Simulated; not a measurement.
This session for cell relaxations under several functionals of K₃Rb, space group Fm-3m with the program through its Python package holds a mistake.

The cells in order, each with its output:

In [1]:
```python
import dft as az
import numpy as np
```

In [2]:
```python
def edges_and_angles(cell):
    cell = np.asarray(cell)
    a, b, c = np.linalg.norm(cell, axis=1)
    cosines = cell[1] @ cell[2] / (b * c), cell[0] @ cell[2] / (a * c), cell[0] @ cell[1] / (a * b)
    return (a, b, c, *np.degrees(np.arccos(cosines)))
```

In [3]:
```python
lattice = az.Lattice.of(
    (0.0, 5.452105, 5.452105),
    (5.452105, 0.0, 5.452105),
    (5.452105, 5.452105, 0.0),
)
sites = [
    ("K", (0.25, 0.25, 0.25)),
    ("K", (0.75, 0.75, 0.75)),
    ("K", (0.5, 0.5, 0.5)),
    ("Rb", (0.0, 0.0, 0.0)),
]
system = az.Crystal(lattice=lattice)
for symbol, position in sites:
    system = system.atom(symbol, position)
```

In [4]:
```python
system.resolved().tree()["lattice"]
```
Out [4]:
```text
((0.0, 5.452105, 5.452105), (5.452105, 0.0, 5.452105), (5.452105, 5.452105, 0.0))
```

In [5]:
```python
calculation = (
    system.calculation()
    .basis(38 * az.Ry)
    .kpoints(mesh=(4, 4, 4))
    .occupations("fermi_dirac", width=150 * az.meV)
    .scf(tolerance=1e-10)
    .relax(cell=True, max_steps=1, force_tolerance=0.001)
)
```

In [6]:
```python
levels = [("lda", "none"), ("blyp", "d3bj"), ("pbesol", "d3bj")]
print("level            a       b       c    alpha   beta  gamma  V/atom  steps")
for name, dispersion in levels:
    seen = []
    run = calculation.functional(name, dispersion=dispersion).session().plan()
    done = run.execute(on_event=lambda e: seen.append(e) if e["event"] == "relax_step" else None)
    cell = done.lattice.cell_ang
    label = name if dispersion == "none" else f"{name}+{dispersion}"
    print("{:13s} {:7.4f} {:7.4f} {:7.4f} {:6.2f} {:6.2f} {:6.2f}".format(label, *edges_and_angles(cell)), f"{abs(np.linalg.det(cell)) / len(done.lattice.sites):7.3f} {len(seen):5d}")
```
```text
level            a       b       c    alpha   beta  gamma  V/atom  steps
Traceback (most recent call last):
  File "<cell 6>", line 6, in <module>
    done = run.execute(on_event=lambda e: seen.append(e) if e["event"] == "relax_step" else None)
dft.NonConvergedError: variable-cell relaxation did not converge after 1 steps: max|allowed force component| = 3.25e-19 eV/Å (threshold 1.0e-3), largest principal stress residual = 5.21e-1 GPa on the free part of the cell (threshold 5.0e-2). Raise `relax.max_steps` over both its present limit and 1, loosen the thresholds, or start from a cell closer to the target (`relax.cell.p_target` or `relax.cell.sigma_target`). Where this run's directory can be resumed (`checkpoint.write`), a resume goes on for up to `relax.max_steps` more
The last result that the run could keep is in <dir> where next_state_free_energy_ev on a file's second line is a number, the run has left its state, where lower_state_in_no_save there is true it has gone on to a lower one that no save has, where lower_state_not_kept there is true it has shown a lower one that it does not keep, where withdrawn there is true it has taken that telling back, where relaxation_convergence_pending there is true the relaxation had not been seen to end on it, where checkpoint_pending there is true a resume need not go on from it, and where ended_on there is non_converged, with further_exchange_loops ahead (goes_on_to, as later_telling there has it, where it stands), the run gives no result, that one neither; one whose goes_on_to is unconverged_end is of a structure not shown to be relaxed.
```

Find the fault and give the corrected session.

The fault: too few steps. The change:

```diff
--- before
+++ after
@@
     .scf(tolerance=1e-10)
-    .relax(cell=True, max_steps=1, force_tolerance=0.001)
+    .relax(cell=True, max_steps=30)
 )
```

Notebook, run cell by cell (the value of a cell's last expression is shown):

(earlier cells as before)

**Cell 5**
```python
calculation = (
    system.calculation()
    .basis(38 * az.Ry)
    .kpoints(mesh=(4, 4, 4))
    .occupations("fermi_dirac", width=150 * az.meV)
    .scf(tolerance=1e-10)
    .relax(cell=True, max_steps=30)
)
```

**Cell 6**
```python
levels = [("lda", "none"), ("blyp", "d3bj"), ("pbesol", "d3bj")]
print("level            a       b       c    alpha   beta  gamma  V/atom  steps")
for name, dispersion in levels:
    seen = []
    run = calculation.functional(name, dispersion=dispersion).session().plan()
    done = run.execute(on_event=lambda e: seen.append(e) if e["event"] == "relax_step" else None)
    cell = done.lattice.cell_ang
    label = name if dispersion == "none" else f"{name}+{dispersion}"
    print("{:13s} {:7.4f} {:7.4f} {:7.4f} {:6.2f} {:6.2f} {:6.2f}".format(label, *edges_and_angles(cell)), f"{abs(np.linalg.det(cell)) / len(done.lattice.sites):7.3f} {len(seen):5d}")
```
Output:
```text
level            a       b       c    alpha   beta  gamma  V/atom  steps
lda            7.2611  7.2611  7.2611  60.00  60.00  60.00  67.675     5
blyp+d3bj      7.2482  7.2482  7.2482  60.00  60.00  60.00  67.316     5
pbesol+d3bj    7.3303  7.3303  7.3303  60.00  60.00  60.00  69.629     5
```

Caveats:
- Forces vanish by symmetry, so the ions can't move, and the end may be a saddle.
- BLYP and dispersion corrections can be off by several per cent in the lattices of metals, and by several GPa in the pressure at a fixed cell.
- For a metal this k-point mesh is coarse: on a finer one energies can move by several to tens of meV an atom and pressures by half a GPa or more, differences at one mesh by less.
- Edges and angles are those of the cell as typed, here a primitive one, not of the conventional cell.
- The structure comes from a database of computed cells and needn't be a stable or known phase.
- It ran for 57 s on 1 thread of Arm Neoverse V2 (shared host), peak memory 0.64 GiB.
